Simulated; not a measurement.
# CHClGe (singlet): trial inputs and their diagnosis at distance Ge2–Cl3 = 7.268 Å

3 inputs are run for CHClGe (singlet) as typed; the log has to tell whether the result can be used and what must change.

The runs use an electronic-structure code, Gaussian basis; the settings change from run to run.

### Step 1. The system

The geometry derives from a PBE0/def2-TZVP stationary point (not a proven minimum). One bond is set to the value named and the two fragments are kept rigid. No spin-orbit coupling is included. The filled d shell of Ge counts as core when cores are frozen.

4 atoms, charge 0, spin multiplicity 1.

Atoms are counted from 1 here; the program's logs count them from 0.

Bond lengths: C1–Ge2 1.736 Å, C1–H4 1.087 Å. Angles: Ge2–C1–H4 133.7°.

### Step 2. Try 1

File in.yaml:

```yaml
crystal:
  periodic: [false, false, false]
  atoms:
    - {symbol: C, position_ang: [0.000000, -0.433815, 3.290838]}
    - {symbol: Ge, position_ang: [0.000000, 0.617084, 1.909171]}
    - {symbol: Cl, position_ang: [0.000000, -1.109888, -5.150672]}
    - {symbol: H, position_ang: [0.000000, -0.263655, 4.364654]}
basis:
  gaussian: {orbitals: cc-pVDZ}
correlation: {active_space: {ras: {orbitals: [8, 0, 36], electrons: 17, max_holes: 2, max_particles: 2}, fixed_orbitals: true}}
scf: {lower_state_search: off}
```

Command:

```sh
dft run in.yaml --threads 1 --pin off --events-out ev --progress --plain --max-ram 2393MiB
```

The program printed:

```text
Functional definition: HF
  name "HF"
  cite "Fock, Z. Phys. 61, 126 (1930) doi:10.1007/BF01340294"
  parent pbe
  exchange = exact_x
  correlation = 0
these checks for a lower state are left out or cut short: stability, starts, cluster_reference, orbital_swaps, neighbouring_geometries, increment
700 factors; integrals over basis functions are off by at most 7.0e-4 eV
mean field evaluation 1: about -70010.1452 eV, gradient 2.5e1 eV
mean field evaluation 2: about -70010.1489 eV, gradient 2.5e1 eV
mean field evaluation 4: about -70011.3581 eV, gradient 2.1e1 eV
mean field evaluation 8: about -69999.8504 eV, gradient 4.3e1 eV
mean field evaluation 16: about -70013.7835 eV, gradient 3.5e-3 eV
mean field evaluation 32: about -70013.9202 eV, gradient 4.8e-5 eV
mean field -70013.92016881 eV, -2572.9641090642 hartree, gradient 9.7e-7 eV, S^2 0.000000; 0 other end points of the search recorded, 0 dependent functions left out
reference -70013.92016881 eV, -2572.9641090642 hartree; 28, 28 occupied and 36, 36 virtual orbitals, 700 factors
Error: 17 electrons in 44 orbitals form no window around the highest filled level of the reference
```

It took 1.4 s on 1 thread of Intel Xeon Platinum 8488C, shared host.

What is wrong: The run stopped with an error. The electron count of the restricted space is wrong. To mend it, count the correlated electrons again.

### Step 3. Try 2

File in.yaml:

```yaml
crystal:
  periodic: [false, false, false]
  atoms:
    - {symbol: C, position_ang: [0.000000, -0.433815, 3.290838]}
    - {symbol: Ge, position_ang: [0.000000, 0.617084, 1.909171]}
    - {symbol: Cl, position_ang: [0.000000, -1.109888, -5.150672]}
    - {symbol: H, position_ang: [0.000000, -0.263655, 4.364654]}
basis:
  gaussian: {orbitals: STO-3G}
magnetization: {spin_polarized: false}
correlation: {method: dmrg, electrons: valence}
accuracy: high
```

Launched as before.

The program printed:

```text
Error: YAML parse error: error: line 11 column 23: unknown variant `dmrg`, expected one of mp2, rpa, ccsd, ccsd_t, bccd, bccd_t, ccsdt, ccsdt_q, ccsdt_q_b, ccsdtq, fci, sc_nevpt2, fic_nevpt4_sd, fic_mrcisd_q, fic_mrcisd_q_relaxed
  --> <input>:11:23
   |
 9 |   gaussian: {orbitals: STO-3G}
10 | magnetization: {spin_polarized: false}
11 | correlation: {method: dmrg, electrons: valence}
   |                       ^ unknown variant `dmrg`, expected one of mp2, rpa, ccsd, ccsd_t, bccd, bccd_t, ccsdt, ccsdt_q, ccsdt_q_b, ccsdtq, fci, sc_nevpt2, fic_nevpt4_sd, fic_mrcisd_q, fic_mrcisd_q_relaxed
12 | accuracy: high
   |
```

It took 0.03 s on 1 thread of Intel Xeon Platinum 8488C, shared host.

**Diagnosis.** The run was refused. The method's name isn't one that the program knows. To mend it, name one from the list in the message.

### Step 4. Try 3

File in.yaml:

```yaml
crystal:
  periodic: [false, false, false]
  atoms:
    - {symbol: C, position_ang: [0.000000, -0.433815, 3.290838]}
    - {symbol: Ge, position_ang: [0.000000, 0.617084, 1.909171]}
    - {symbol: Cl, position_ang: [0.000000, -1.109888, -5.150672]}
    - {symbol: H, position_ang: [0.000000, -0.263655, 4.364654]}
basis:
  gaussian: {orbitals: STO-3G}
correlation: {method: sc_nevpt2, electrons: valence, active_space: {window: {electrons: 2, orbitals: 2}, states: [{multiplicity: 1, weights: [1, 1]}], root: 2}}
```

The command is unchanged.

The program printed:

```text
Error: the active space averages no state 2, counted from zero
```

Run time: 0.06 s. Hardware: 1 thread of Intel Xeon Platinum 8488C, shared host.

Diagnosis: The run was refused. The root asked for lies beyond the states averaged. Cure: average more states or name a lower root.

### Step 5. Summary

| try | level | ended | cause | time |
| --- | --- | --- | --- | --- |
| 1 | CISD/cc-pVDZ | stopped by an error | the electron count of the restricted space is wrong | 1.4 s |
| 2 | 'dmrg'/STO-3G | refused | the method's name isn't one that the program knows | 0.03 s |
| 3 | NEVPT2(2,2)/STO-3G | refused | the root asked for lies beyond the states averaged | 0.06 s |

1 stopped by an error, 2 refused.
